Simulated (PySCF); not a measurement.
# pentafluoroethane (C2HF5): electronic excitations at several levels of theory

How much do the electronic excitations of pentafluoroethane (C2HF5) (`FC(F)C(F)(F)F`) depend on the level of theory, and what does each level cost?

The runs use PySCF 2.14.0, with density-fitted response routines of our own; the level of theory stands in each step. All values are computed, except where a source is named. Atoms are numbered from 0 throughout.

**Measured values to compare with.**

From NIST CCCBDB Release 22 (SRD 101), experimental dipoles, for the gas: dipole moment 1.563 D.

NIST CCCBDB Release 22 (SRD 101), experimental polarizabilities reports, for the gas: polarisability 4.623 Å³.

The runs below are set against these values where they give the same quantity.

## 1. The molecule as given

8 atoms, charge 0, multiplicity 1; geometry from: GFN2-xTB.

Bonds of the start (Å): F0–C1 1.34, C1–F2 1.34, C1–C3 1.55, C3–F4 1.33, C3–F5 1.33, C3–F6 1.33, C1–H7 1.10.

## 2. Geometry optimisation at PBE0-D3(BJ)/def2-SVP

What the job is given:

```
{"job": {"xc": "PBE0", "basis": "def2-SVP", "d3": "d3bj", "grid": 1, "kind": "geom"}, "charge": 0, "multiplicity": 1}
F      1.103790    -1.199916     0.668488
C      0.782421    -0.119275    -0.057405
F      1.422410     0.936340     0.466001
C     -0.748491     0.113000     0.001981
F     -1.194050     0.297657     1.236333
F     -1.077875     1.183827    -0.722777
F     -1.389136    -0.935474    -0.518340
H      1.109988    -0.266747    -1.098846
```

Log:

```text
step   0  E = -575.03673427  max force = 0.006439
step   1  E = -575.03692007  max force = 0.010846
step   2  E = -575.03743659  max force = 0.003791
step   3  E = -575.03749567  max force = 0.001983
step   4  E = -575.03750376  max force = 0.000303
optimisation converged
```

Run time: 16 s. Hardware: 1 thread, shared host.

The steps of the relaxation:

```csv
step,energy from step 0 (eV),largest force component (eV/Å)
0,0.0000,0.3311
1,-0.0051,0.5577
2,-0.0191,0.1949
3,-0.0207,0.1020
4,-0.0209,0.0156
```

Close pairs (by a distance rule), those that changed most:

```csv
bond,before (Å),after (Å),change (Å)
C1–C3,1.550,1.530,-0.020
C3–F6,1.334,1.329,-0.006
C3–F5,1.334,1.329,-0.005
C1–F2,1.341,1.338,-0.003
C1–H7,1.102,1.104,+0.002
F0–C1,1.341,1.339,-0.002
C3–F4,1.325,1.324,-0.001
```

The final coordinates are the input of the step that follows.

```csv
at the end point,value
point group (found at 0.08 Å tolerance),Cs
"rotational constants (GHz, main isotopes)","3.710, 2.438, 2.019"
dipole moment (D),1.45
```

## 3. Ultraviolet spectrum: BHandHLYP/def2-SVPD

What the job is given:

```
{"job": {"kind": "uv", "xc": "BHandHLYP", "basis": "def2-SVPD", "ip": true}, "charge": 0, "multiplicity": 1}
F     -0.090836    -1.731716     0.183181
C      0.349673    -0.594849    -0.369516
F      1.668664    -0.486444    -0.171230
C     -0.351250     0.586835     0.303370
F     -0.093376     0.624865     1.601418
F      0.060637     1.723826    -0.248935
F     -1.663923     0.481189     0.127936
H      0.134543    -0.597140    -1.452361
```

Level: TDDFT BHandHLYP/def2-SVPD, vertical, gas phase, core orbitals frozen in the response.

Log:

```text
coarse grid: 8224 points
cycle   1  E = -575.1409133449  dE =  1.279e+00  |g| = 1.069e+00  |ddm| = 3.197e+00
cycle   2  E = -575.1046726004  dE =  3.624e-02  |g| = 1.232e+00  |ddm| = 1.680e+00
cycle   3  E = -575.3477150013  dE = -2.430e-01  |g| = 6.262e-02  |ddm| = 8.999e-01
cycle   4  E = -575.3483475648  dE = -6.326e-04  |g| = 2.222e-02  |ddm| = 7.289e-02
cycle   5  E = -575.3484406623  dE = -9.310e-05  |g| = 5.206e-03  |ddm| = 2.313e-02
cycle   6  E = -575.3484449990  dE = -4.337e-06  |g| = 1.850e-03  |ddm| = 5.043e-03
final grid: 85808 points
cycle   7  E = -575.3949317974  dE = -1.427e-05  |g| = 3.393e-03  |ddm| = 2.957e-02
cycle   8  E = -575.3949315380  dE =  2.595e-07  |g| = 3.710e-03  |ddm| = 5.112e-03
cycle   9  E = -575.3949336473  dE = -2.109e-06  |g| = 1.121e-04  |ddm| = 2.365e-03
cycle  10  E = -575.3949336499  dE = -2.590e-09  |g| = 6.245e-05  |ddm| = 2.074e-04
cycle  11  E = -575.3949336506  dE = -7.294e-10  |g| = 1.310e-05  |ddm| = 7.087e-05
converged SCF energy = -575.3949336506

Static polarisability (au): isotropic 29.317, principal 28.642 29.524 29.786

Singlet excitations
state   eV       nm        f      main configurations
  1  10.7149    115.7   0.05147   H->L 0.84, H->L+1 0.08
  2  11.0583    112.1   0.00073   H->L+2 0.78, H->L+9 0.10
  3  11.6947    106.0   0.01225   H->L+3 0.42, H->L+1 0.33, H->L 0.10
  4  12.1675    101.9   0.04336   H->L+3 0.47, H->L+1 0.43
  5  12.7440     97.3   0.01686   H-1->L 0.73, H-1->L+1 0.09
  6  12.7511     97.2   0.00140   H-2->L 0.47, H-1->L+2 0.20
  7  13.1502     94.3   0.10669   H->L+4 0.57, H->L+10 0.11, H-2->L+2 0.08
  8  13.1899     94.0   0.00007   H-3->L 0.69
  9  13.2256     93.7   0.01846   H-2->L 0.30, H-1->L+2 0.27, H-4->L 0.15
 10  13.2827     93.3   0.02224   H-2->L+2 0.45, H-1->L 0.11, H-3->L+2 0.08

Triplet excitations (Tamm-Dancoff, eV): 10.1668 10.4210 11.0928 11.8326
Vertical ionisation energy (delta-SCF) = 13.9439 eV
```

Wall time 37 s (1 thread, shared host).

Frontier orbitals and where they lie:

```csv
orbital,eV,atoms
HOMO−3,-14.85,"F4 36 %, F5 22 %, F6 22 %"
HOMO−2,-14.71,"F0 33 %, F2 33 %, F6 14 %"
HOMO−1,-14.52,"F2 26 %, F0 26 %, C1 16 %"
HOMO,-12.58,"C1 21 %, F2 18 %, F0 18 %"
LUMO,0.97,"C1 29 %, H7 20 %, C3 15 %"
LUMO+1,1.88,"F6 20 %, F5 19 %, H7 12 %"
LUMO+2,1.89,"F0 19 %, F2 18 %, F5 17 %"
```

With each of the 10 states as a Gaussian band of 0.4 eV half-width at 1/e, the curve within the window shown has maxima at 116 nm (ε 2,100), 102 nm (ε 2,000) L/(mol cm). Beyond the last state computed it falls off for lack of states. The curve at chosen wavelengths:

```
 nm  ε (L/mol/cm)
100          1774
101          1920
102          1980
103          1852
104          1574
105          1246
106           943
107           699
108           527
109           449
110           497
111           691
112          1021
113          1426
114          1804
115          2048
116          2088
117          1919
118          1596
119          1207
120           835
121           530
122           310
```

Further results of this job:

```csv
property,computed,measured
dipole moment (D),1.66,1.56
polarisability (Å³),4.34,4.62
HOMO–LUMO gap (eV),13.55,–
−ε(HOMO) (eV),12.58,–
```

Measured: gas; NIST CCCBDB Release 22 (SRD 101), experimental dipoles; gas; NIST CCCBDB Release 22 (SRD 101), experimental polarizabilities.

## 4. Ultraviolet spectrum: CAM-B3LYP/def2-SVPD

The job, as its differences from that of step 3:

```diff
@@ -1,2 +1,2 @@
-{"job": {"kind": "uv", "xc": "BHandHLYP", "basis": "def2-SVPD", "ip": true}, "charge": 0, "multiplicity": 1}
+{"job": {"kind": "uv", "xc": "CAM-B3LYP", "basis": "def2-SVPD", "ip": true}, "charge": 0, "multiplicity": 1}
 F     -0.090836    -1.731716     0.183181
```

With the program's defaults for keys left out, this is: TDDFT CAM-B3LYP/def2-SVPD, vertical, gas phase, core orbitals frozen in the response.

Log:

```text
coarse grid: 8224 points
cycle   1  E = -575.1963926704  dE =  1.287e+00  |g| = 1.103e+00  |ddm| = 3.197e+00
cycle   2  E = -575.0857667280  dE =  1.106e-01  |g| = 1.452e+00  |ddm| = 1.820e+00
cycle   3  E = -575.4145868079  dE = -3.288e-01  |g| = 6.540e-02  |ddm| = 1.005e+00
cycle   4  E = -575.4152280227  dE = -6.412e-04  |g| = 2.329e-02  |ddm| = 7.337e-02
cycle   5  E = -575.4153183344  dE = -9.031e-05  |g| = 7.373e-03  |ddm| = 2.387e-02
cycle   6  E = -575.4153265328  dE = -8.198e-06  |g| = 2.258e-03  |ddm| = 6.369e-03
final grid: 85808 points
cycle   7  E = -575.4868066044  dE = -2.521e-05  |g| = 5.024e-03  |ddm| = 3.370e-02
cycle   8  E = -575.4868045996  dE =  2.005e-06  |g| = 6.277e-03  |ddm| = 7.340e-03
cycle   9  E = -575.4868105435  dE = -5.944e-06  |g| = 1.446e-04  |ddm| = 3.808e-03
cycle  10  E = -575.4868105465  dE = -3.024e-09  |g| = 1.037e-04  |ddm| = 2.771e-04
cycle  11  E = -575.4868105484  dE = -1.876e-09  |g| = 2.494e-05  |ddm| = 1.073e-04
cycle  12  E = -575.4868105485  dE = -9.550e-11  |g| = 7.214e-06  |ddm| = 2.195e-05
converged SCF energy = -575.4868105485

Static polarisability (au): isotropic 30.831, principal 30.062 31.101 31.331

Singlet excitations
state   eV       nm        f      main configurations
  1  10.0126    123.8   0.03769   H->L 0.86, H->L+2 0.08
  2  10.3950    119.3   0.00073   H->L+1 0.83
  3  11.0063    112.6   0.01137   H->L+2 0.40, H->L+3 0.39, H->L 0.08
  4  11.4335    108.4   0.03869   H->L+3 0.52, H->L+2 0.37
  5  11.7667    105.4   0.00812   H-1->L 0.59, H-3->L 0.12, H-2->L+1 0.09
  6  11.8935    104.2   0.01954   H-2->L 0.72, H-2->L+2 0.09
  7  12.1331    102.2   0.00009   H-3->L 0.63, H-1->L 0.15
  8  12.2621    101.1   0.00001   H-4->L 0.46, H-2->L+1 0.17, H-1->L 0.08
  9  12.3163    100.7   0.04262   H-1->L+1 0.52, H->L+4 0.21
 10  12.4234     99.8   0.04782   H->L+4 0.32, H-5->L 0.13, H-3->L+1 0.11

Triplet excitations (Tamm-Dancoff, eV): 9.5746 9.8256 10.5136 11.1302
Vertical ionisation energy (delta-SCF) = 13.5448 eV
```

Wall time 40 s (1 thread, shared host).

In short: HOMO -12.28 eV, LUMO 1.12 eV; lowest singlet 10.01 eV.

## 5. TDDFT and polarisability: wB97X-D/def2-SVPD

The job, as its differences from that of step 4:

```diff
@@ -1,2 +1,2 @@
-{"job": {"kind": "uv", "xc": "CAM-B3LYP", "basis": "def2-SVPD", "ip": true}, "charge": 0, "multiplicity": 1}
+{"job": {"kind": "uv", "xc": "wB97X-D", "basis": "def2-SVPD", "ip": true}, "charge": 0, "multiplicity": 1}
 F     -0.090836    -1.731716     0.183181
```

With the program's defaults for keys left out, this is: TDDFT wB97X-D/def2-SVPD, vertical, gas phase, core orbitals frozen in the response.

Log:

```text
coarse grid: 8224 points
cycle   1  E = -575.1668882689  dE =  1.289e+00  |g| = 1.116e+00  |ddm| = 3.179e+00
cycle   2  E = -575.1170079697  dE =  4.988e-02  |g| = 1.332e+00  |ddm| = 1.778e+00
cycle   3  E = -575.3936594262  dE = -2.767e-01  |g| = 6.538e-02  |ddm| = 9.489e-01
cycle   4  E = -575.3943275512  dE = -6.681e-04  |g| = 1.973e-02  |ddm| = 7.769e-02
cycle   5  E = -575.3944048566  dE = -7.731e-05  |g| = 6.538e-03  |ddm| = 2.761e-02
cycle   6  E = -575.3944117485  dE = -6.892e-06  |g| = 2.005e-03  |ddm| = 6.059e-03
final grid: 85808 points
cycle   7  E = -575.4644510182  dE = -1.571e-04  |g| = 9.210e-03  |ddm| = 1.394e-01
cycle   8  E = -575.4644521629  dE = -1.145e-06  |g| = 1.012e-02  |ddm| = 2.070e-02
cycle   9  E = -575.4644664996  dE = -1.434e-05  |g| = 6.772e-04  |ddm| = 5.776e-03
cycle  10  E = -575.4644665784  dE = -7.884e-08  |g| = 3.553e-04  |ddm| = 1.670e-03
cycle  11  E = -575.4644666018  dE = -2.336e-08  |g| = 4.306e-05  |ddm| = 4.871e-04
cycle  12  E = -575.4644666021  dE = -2.813e-10  |g| = 2.302e-05  |ddm| = 5.205e-05
converged SCF energy = -575.4644666021

Static polarisability (au): isotropic 30.678, principal 29.924 30.960 31.150

Singlet excitations
state   eV       nm        f      main configurations
  1  10.2746    120.7   0.04208   H->L 0.83, H->L+2 0.10
  2  10.5301    117.7   0.00094   H->L+1 0.83, H->L+5 0.09
  3  11.2401    110.3   0.01378   H->L+3 0.39, H->L+2 0.36, H->L 0.10
  4  11.7468    105.5   0.03876   H->L+3 0.50, H->L+2 0.35
  5  12.0437    102.9   0.00598   H-1->L 0.51, H-2->L+1 0.14, H-3->L 0.12
  6  12.1695    101.9   0.02734   H-2->L 0.64, H-2->L+2 0.10
  7  12.4531     99.6   0.00012   H-3->L 0.61, H-1->L 0.11
  8  12.4728     99.4   0.02695   H-1->L+1 0.55, H->L+4 0.14
  9  12.5262     99.0   0.00207   H-4->L 0.36, H-1->L 0.18, H-2->L+1 0.17
 10  12.6591     97.9   0.07314   H->L+4 0.44, H-3->L+1 0.11

Triplet excitations (Tamm-Dancoff, eV): 9.8780 9.9775 10.8041 11.4902
Vertical ionisation energy (delta-SCF) = 13.3725 eV
```

Wall time 39 s (1 thread, shared host).

In short: HOMO -12.66 eV, LUMO 2.22 eV; lowest singlet 10.27 eV.

## 6. Excited states and response: LC-wPBE/def2-SVPD

The job, as its differences from that of step 5:

```diff
@@ -1,2 +1,2 @@
-{"job": {"kind": "uv", "xc": "wB97X-D", "basis": "def2-SVPD", "ip": true}, "charge": 0, "multiplicity": 1}
+{"job": {"kind": "uv", "xc": "LC-wPBE", "basis": "def2-SVPD", "ip": true}, "charge": 0, "multiplicity": 1}
 F     -0.090836    -1.731716     0.183181
```

Method: TDDFT LC-wPBE/def2-SVPD, vertical, gas phase, core orbitals frozen in the response.

Log:

```text
coarse grid: 8224 points
cycle   1  E = -574.9730569667  dE =  1.370e+00  |g| = 1.161e+00  |ddm| = 3.140e+00
cycle   2  E = -574.9702804836  dE =  2.776e-03  |g| = 1.283e+00  |ddm| = 1.772e+00
cycle   3  E = -575.2230511481  dE = -2.528e-01  |g| = 7.584e-02  |ddm| = 9.107e-01
cycle   4  E = -575.2239688428  dE = -9.177e-04  |g| = 2.043e-02  |ddm| = 8.445e-02
cycle   5  E = -575.2240868136  dE = -1.180e-04  |g| = 6.281e-03  |ddm| = 3.466e-02
cycle   6  E = -575.2240890385  dE = -2.225e-06  |g| = 2.563e-03  |ddm| = 7.492e-03
final grid: 85808 points
cycle   7  E = -575.3255517101  dE = -4.402e-05  |g| = 1.663e-02  |ddm| = 5.382e-02
cycle   8  E = -575.3255470023  dE =  4.708e-06  |g| = 1.790e-02  |ddm| = 1.978e-02
cycle   9  E = -575.3255919573  dE = -4.495e-05  |g| = 4.933e-04  |ddm| = 1.048e-02
cycle  10  E = -575.3255920019  dE = -4.462e-08  |g| = 1.915e-04  |ddm| = 5.874e-04
cycle  11  E = -575.3255920088  dE = -6.879e-09  |g| = 6.261e-05  |ddm| = 2.211e-04
cycle  12  E = -575.3255920094  dE = -6.492e-10  |g| = 1.225e-05  |ddm| = 5.139e-05
converged SCF energy = -575.3255920094

Static polarisability (au): isotropic 30.701, principal 29.897 30.976 31.230

Singlet excitations
state   eV       nm        f      main configurations
  1  10.3924    119.3   0.03764   H->L 0.69, H->L+1 0.14
  2  10.6176    116.8   0.00105   H->L+2 0.66, H->L+6 0.13, H->L+9 0.11
  3  11.4789    108.0   0.01937   H->L+3 0.45, H->L 0.15, H->L+1 0.14
  4  12.0041    103.3   0.02608   H->L+1 0.37, H->L+3 0.28, H-2->L 0.15
  5  12.0931    102.5   0.00643   H-1->L 0.40, H-2->L+2 0.14, H-3->L 0.11
  6  12.2908    100.9   0.05642   H-2->L 0.38, H-2->L+1 0.12, H-1->L+2 0.09
  7  12.5410     98.9   0.00011   H-3->L 0.39, H-4->L 0.13
  8  12.5809     98.5   0.00030   H-1->L 0.23, H-4->L 0.22, H-3->L 0.09
  9  12.6215     98.2   0.04757   H-1->L+2 0.37, H->L+4 0.16
 10  12.8147     96.8   0.01156   H-2->L+2 0.21, H-6->L 0.14

Triplet excitations (Tamm-Dancoff, eV): 9.8112 9.9230 10.8047 11.5668
Vertical ionisation energy (delta-SCF) = 13.5600 eV
```

Wall time 46 s (1 thread, shared host).

This run: HOMO -13.49 eV, LUMO 2.21 eV; lowest singlet 10.39 eV.

## 7. TDDFT and polarisability: PBE0/6-31G*

The job, as its differences from that of step 6:

```diff
@@ -1,2 +1,2 @@
-{"job": {"kind": "uv", "xc": "LC-wPBE", "basis": "def2-SVPD", "ip": true}, "charge": 0, "multiplicity": 1}
+{"job": {"kind": "uv", "xc": "PBE0", "basis": "6-31G*"}, "charge": 0, "multiplicity": 1}
 F     -0.090836    -1.731716     0.183181
```

Level: TDDFT PBE0/6-31G*, vertical, gas phase, core orbitals frozen in the response.

Log:

```text
coarse grid: 8224 points
cycle   1  E = -575.2416081328  dE =  1.241e+00  |g| = 1.097e+00  |ddm| = 2.769e+00
cycle   2  E = -574.9836243286  dE =  2.580e-01  |g| = 1.703e+00  |ddm| = 1.547e+00
cycle   3  E = -575.4454562577  dE = -4.618e-01  |g| = 3.000e-02  |ddm| = 9.727e-01
cycle   4  E = -575.4455646171  dE = -1.084e-04  |g| = 2.089e-02  |ddm| = 3.445e-02
cycle   5  E = -575.4456309229  dE = -6.631e-05  |g| = 6.898e-03  |ddm| = 1.611e-02
cycle   6  E = -575.4456383898  dE = -7.467e-06  |g| = 8.290e-04  |ddm| = 4.439e-03
final grid: 85808 points
cycle   7  E = -575.4591431577  dE = -2.353e-05  |g| = 7.394e-03  |ddm| = 1.543e-02
cycle   8  E = -575.4591339355  dE =  9.222e-06  |g| = 1.072e-02  |ddm| = 1.051e-02
cycle   9  E = -575.4591526110  dE = -1.868e-05  |g| = 2.147e-04  |ddm| = 5.881e-03
cycle  10  E = -575.4591526186  dE = -7.616e-09  |g| = 1.165e-04  |ddm| = 2.674e-04
cycle  11  E = -575.4591526207  dE = -2.137e-09  |g| = 3.294e-05  |ddm| = 1.013e-04
cycle  12  E = -575.4591526209  dE = -1.505e-10  |g| = 9.998e-06  |ddm| = 2.368e-05
converged SCF energy = -575.4591526209

Static polarisability (au): isotropic 23.276, principal 22.867 23.377 23.584

Singlet excitations
state   eV       nm        f      main configurations
  1  10.7094    115.8   0.00323   H->L 0.97
  2  11.0451    112.3   0.07943   H->L+1 0.91
  3  12.2169    101.5   0.07013   H->L+2 0.85
  4  12.5381     98.9   0.02185   H-1->L 0.71, H-3->L 0.14
  5  12.5884     98.5   0.00297   H-2->L 0.47, H-1->L+1 0.40
  6  12.8088     96.8   0.01570   H-3->L 0.45, H-2->L+1 0.27, H-1->L 0.20
  7  12.9390     95.8   0.00072   H-3->L+1 0.82
  8  12.9668     95.6   0.00590   H-2->L+1 0.57, H-3->L 0.31
  9  13.1017     94.6   0.04166   H-1->L+1 0.45, H-2->L 0.27, H-4->L+1 0.14
 10  13.1149     94.5   0.02980   H-4->L 0.84

Triplet excitations (Tamm-Dancoff, eV): 9.9277 10.0837 11.1458 11.7016
```

Wall time 9.1 s (1 thread, shared host).

In short: HOMO -9.95 eV, LUMO 2.77 eV; lowest singlet 10.71 eV.

## 8. Excited states and response: PBE0/def2-SVP

The job, as its differences from that of step 7:

```diff
@@ -1,2 +1,2 @@
-{"job": {"kind": "uv", "xc": "PBE0", "basis": "6-31G*"}, "charge": 0, "multiplicity": 1}
+{"job": {"kind": "uv", "xc": "PBE0", "basis": "def2-SVP"}, "charge": 0, "multiplicity": 1}
 F     -0.090836    -1.731716     0.183181
```

Method: TDDFT PBE0/def2-SVP, vertical, gas phase, core orbitals frozen in the response.

Log:

```text
coarse grid: 8224 points
cycle   1  E = -574.7567785506  dE =  1.198e+00  |g| = 1.093e+00  |ddm| = 2.937e+00
cycle   2  E = -574.5128411990  dE =  2.439e-01  |g| = 1.666e+00  |ddm| = 1.749e+00
cycle   3  E = -574.9604383909  dE = -4.476e-01  |g| = 3.823e-02  |ddm| = 1.073e+00
cycle   4  E = -574.9606139375  dE = -1.755e-04  |g| = 2.056e-02  |ddm| = 3.685e-02
cycle   5  E = -574.9606717900  dE = -5.785e-05  |g| = 8.140e-03  |ddm| = 1.813e-02
cycle   6  E = -574.9606821544  dE = -1.036e-05  |g| = 9.547e-04  |ddm| = 5.444e-03
cycle   7  E = -574.9606822972  dE = -1.428e-07  |g| = 3.047e-04  |ddm| = 8.897e-04
final grid: 85808 points
cycle   8  E = -575.0339110638  dE = -2.651e-05  |g| = 5.987e-03  |ddm| = 1.432e-02
cycle   9  E = -575.0339055224  dE =  5.541e-06  |g| = 8.470e-03  |ddm| = 9.600e-03
cycle  10  E = -575.0339175727  dE = -1.205e-05  |g| = 3.116e-04  |ddm| = 5.286e-03
cycle  11  E = -575.0339175913  dE = -1.858e-08  |g| = 1.132e-04  |ddm| = 3.884e-04
cycle  12  E = -575.0339175936  dE = -2.296e-09  |g| = 2.606e-05  |ddm| = 1.007e-04
cycle  13  E = -575.0339175937  dE = -8.868e-11  |g| = 1.104e-05  |ddm| = 2.421e-05
converged SCF energy = -575.0339175937

Static polarisability (au): isotropic 22.153, principal 21.470 22.371 22.618

Singlet excitations
state   eV       nm        f      main configurations
  1  10.7174    115.7   0.00229   H->L+1 0.98
  2  10.7546    115.3   0.12121   H->L 0.94
  3  11.7833    105.2   0.02369   H->L+2 0.92
  4  12.4460     99.6   0.00017   H-1->L 0.67, H-2->L+1 0.20
  5  12.5203     99.0   0.01726   H-1->L+1 0.46, H-2->L 0.38, H-3->L+1 0.11
  6  12.6396     98.1   0.02680   H-2->L 0.54, H-1->L+1 0.41
  7  12.7512     97.2   0.00022   H-3->L 0.81
  8  12.8852     96.2   0.03072   H-2->L+1 0.44, H-1->L 0.26, H-4->L 0.16
  9  12.9191     96.0   0.00091   H-3->L+1 0.79, H-1->L+1 0.09
 10  13.1159     94.5   0.01794   H-4->L 0.62, H-2->L+1 0.11, H-1->L+2 0.10

Triplet excitations (Tamm-Dancoff, eV): 9.8447 9.9487 10.8943 11.7007
```

Run time: 9.8 s. Hardware: 1 thread, shared host.

Key values: HOMO -10.29 eV, LUMO 2.00 eV; lowest singlet 10.72 eV.

## 9. Comparing the runs: electronic excitations

Excitations and ground-state properties, with basis size and wall time:

```csv
run,lowest singlet (eV),brightest (eV),f,gap (eV),α (Å³),μ (D),functions,time
BHandHLYP/def2-SVPD,10.71,13.15,0.107,13.55,4.34,1.66,163,37 s
CAM-B3LYP/def2-SVPD,10.01,12.42,0.048,13.39,4.57,1.59,163,40 s
wB97X-D/def2-SVPD,10.27,12.66,0.073,14.88,4.55,1.56,163,39 s
LC-wPBE/def2-SVPD,10.39,12.29,0.056,15.70,4.55,1.57,163,46 s
PBE0/6-31G*,10.71,11.05,0.079,12.72,3.45,1.32,100,9.1 s
PBE0/def2-SVP,10.72,10.75,0.121,12.29,3.28,1.45,103,9.8 s
```

Measured dipole: 1.56 D (gas; NIST CCCBDB Release 22 (SRD 101), experimental dipoles).

Measured polarisability: 4.62 Å³ (gas; NIST CCCBDB Release 22 (SRD 101), experimental polarizabilities).

## 10. What came out

| quantity | value |
| --- | --- |
| point group | Cs |
| rotational constants (main isotopes) | 3.71, 2.44, 2.02 GHz |
| lowest singlet (BHandHLYP/def2-SVPD) | 10.71 eV (116 nm), f = 0.051 |
| brightest single state of those computed | state 7, 13.15 eV, f = 0.107 |
| lowest triplet | 10.17 eV |
| vertical ionisation energy (ΔSCF) | 13.94 eV |
| range of the lowest singlet | 10.01 to 10.72 eV |

Single values in the summary come from the first run of each kind that ended normally (BHandHLYP/def2-SVPD), which need not be the best level. Relaxing lowered the energy by 0.021 eV in 4 steps; the close pair that moved most is C1–C3, from 1.550 to 1.530 Å. No frequency check was run at this level, so the end point may be a saddle. The lowest singlet, at 10.71 eV, is HOMO→LUMO 0.84, HOMO→LUMO+1 0.08 and is bright; of the 10 states computed, the strongest absorption comes from state 7 at 13.15 eV. The lowest triplet lies 0.55 eV below the lowest singlet (triplets in Tamm-Dancoff, singlets in full TDDFT). ΔSCF puts the ionisation energy at 13.94 eV, 1.37 eV above −ε(HOMO). The dipole moment, 1.66 D, compares with 1.56 D measured (one conformer here). For the measured polarisability, CAM-B3LYP/def2-SVPD misses least (0.05 Å³, 40 s) and PBE0/def2-SVP most (1.34 Å³, 9.8 s); the quickest, PBE0/6-31G*, misses by 1.17 Å³ in 9.1 s. One molecule ranks no method: errors cancel, and vibration and temperature are missing from all runs.
